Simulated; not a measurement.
# A C(100) slab cut from the Fd-3m phase: a line through an energy map

Method: DFT LDA, scalar-relativistic, plane waves, PAW.

### Step 1. The structure to begin with

It takes space group Pm (No. 6, monoclinic). Conventional cell: a = 4.995 Å, b = 2.497 Å, c = 20.566 Å, α = 90.00°, β = 90.00°, γ = 90.00°. C (site symmetry m) has 2 H at 1.04 Å as nearest neighbours. C (site symmetry m) is surrounded by 4 C at 1.53 Å. Around C (site symmetry m) lie 4 C at 1.51 to 1.53 Å.

As a file:

```xyz
22
Lattice="2.4973 0.0000 0.0000 0.0000 4.9946 0.0000 0.0000 0.0000 20.5659" Properties=species:S:1:pos:R:3 pbc="T T T"
C     0.0000    1.2487    4.6524
C     0.0000    3.7460    4.6524
C     0.0000    2.4973    5.5353
C     0.0000    0.0000    5.5353
C     1.2487    2.4973    6.4183
C     1.2487    0.0000    6.4183
C     1.2487    3.7460    7.3012
C     1.2487    1.2487    7.3012
C     0.0000    3.7626    8.1447
C     0.0000    1.2297    8.1785
C     0.0000   -0.0515    9.1112
C     0.0000    2.5285    8.9515
C     1.2487   -0.0732   10.0334
C     1.2487    2.5648    9.7788
C     1.2487    1.2563   10.6914
C     1.2487    3.5998   10.9780
C     0.0000    1.8074   11.1215
C     0.0000    3.0878   11.9695
H    -0.7102    1.2508    3.8884
H     0.7102    1.2508    3.8884
H     0.7102    3.7438    3.8884
H    -0.7102    3.7438    3.8884
```

This is the start of the line's first point, built on a substrate relaxed beforehand with the same method.

### Step 2. The scan

Atoms count from 1 in the order of the input.

Two atoms of the surface dimers are held at set heights.

The axes are (1) height of C17 above its place in the flat dimer: 7 values from −0.431 to 0.417 Å; (2) height of C18 above its place in the flat dimer: 7 values from −0.431 to 0.417 Å.

Relaxed at each point: all atoms of the upper layers, but for the two heights. Points are written as (first, second).

### Step 3. Point (−0.431 Å, 0.417 Å)

File input.yaml:

```yaml
crystal:
  lattice:
    - [2.497315497, 0.0, 0.0]
    - [0.0, 4.9946309939, 0.0]
    - [0.0, 0.0, 20.5658806949]
  atoms:
    - { symbol: C, position: [0.0, 0.25, 0.2262196243] }
    - { symbol: C, position: [0.0, 0.75, 0.2262196243] }
    - { symbol: C, position: [0.0, 0.5, 0.2691516229] }
    - { symbol: C, position: [0.0, 0.0, 0.2691516229] }
    - { symbol: C, position: [0.5, 0.5, 0.3120836215] }
    - { symbol: C, position: [0.5, 0.0, 0.3120836215] }
    - { symbol: C, position: [0.5, 0.75, 0.3550156201] }
    - { symbol: C, position: [0.5, 0.25, 0.3550156201] }
    - { symbol: C, position: [0.0, 0.7533362935, 0.3960319409] }
    - { symbol: C, position: [0.0, 0.2462043084, 0.397674116] }
    - { symbol: C, position: [0.0, -0.0103144412, 0.4430233768] }
    - { symbol: C, position: [0.0, 0.5062349689, 0.4352587139] }
    - { symbol: C, position: [0.5, -0.0146489261, 0.487864601] }
    - { symbol: C, position: [0.5, 0.5135085773, 0.4754842184] }
    - { symbol: C, position: [0.5, 0.2515393728, 0.5198619566] }
    - { symbol: C, position: [0.5, 0.7207292809, 0.5337986782] }
    - { symbol: C, position: [0.0, 0.3618777433, 0.5407756523] }
    - { symbol: C, position: [0.0, 0.6182287583, 0.5820089946] }
    - { symbol: H, position: [-0.2843917683, 0.2504266612, 0.1890712551] }
    - { symbol: H, position: [0.2843917683, 0.2504266612, 0.1890712551] }
    - { symbol: H, position: [0.2843917683, 0.7495733388, 0.1890712551] }
    - { symbol: H, position: [-0.2843917683, 0.7495733388, 0.1890712551] }
basis:
  ecutwfc: 420
kpoints:
  mp_grid: { grid: [10, 5, 1] }
hamiltonian:
  xc: lda
scf:
  occupations: { method: gaussian, width: 0.05 }
output:
  forces: true
  eigenvalues: true
relax:
  adjacent_minimum: "off"
  f_tol: 0.03
  max_steps: 30
  constraints:
    - { sites: [0, 1, 2, 3, 4, 5, 6, 7, 18, 19, 20, 21] }
    - { sites: [16, 17], fix: z }
efield:
  axis: 3
  dipole_correction: true
  ramp_width: 0.04
```

Launch:

```
$ dft run input.yaml --threads 4 --pin off --max-ram 12288MiB --backend cpu --events-out ev --progress --plain --runs-dir out
```

Q: Estimate wall time and peak memory on 4 threads of Arm Neoverse V2, shared host.

About 34 s, with a peak of 0.7 GiB.
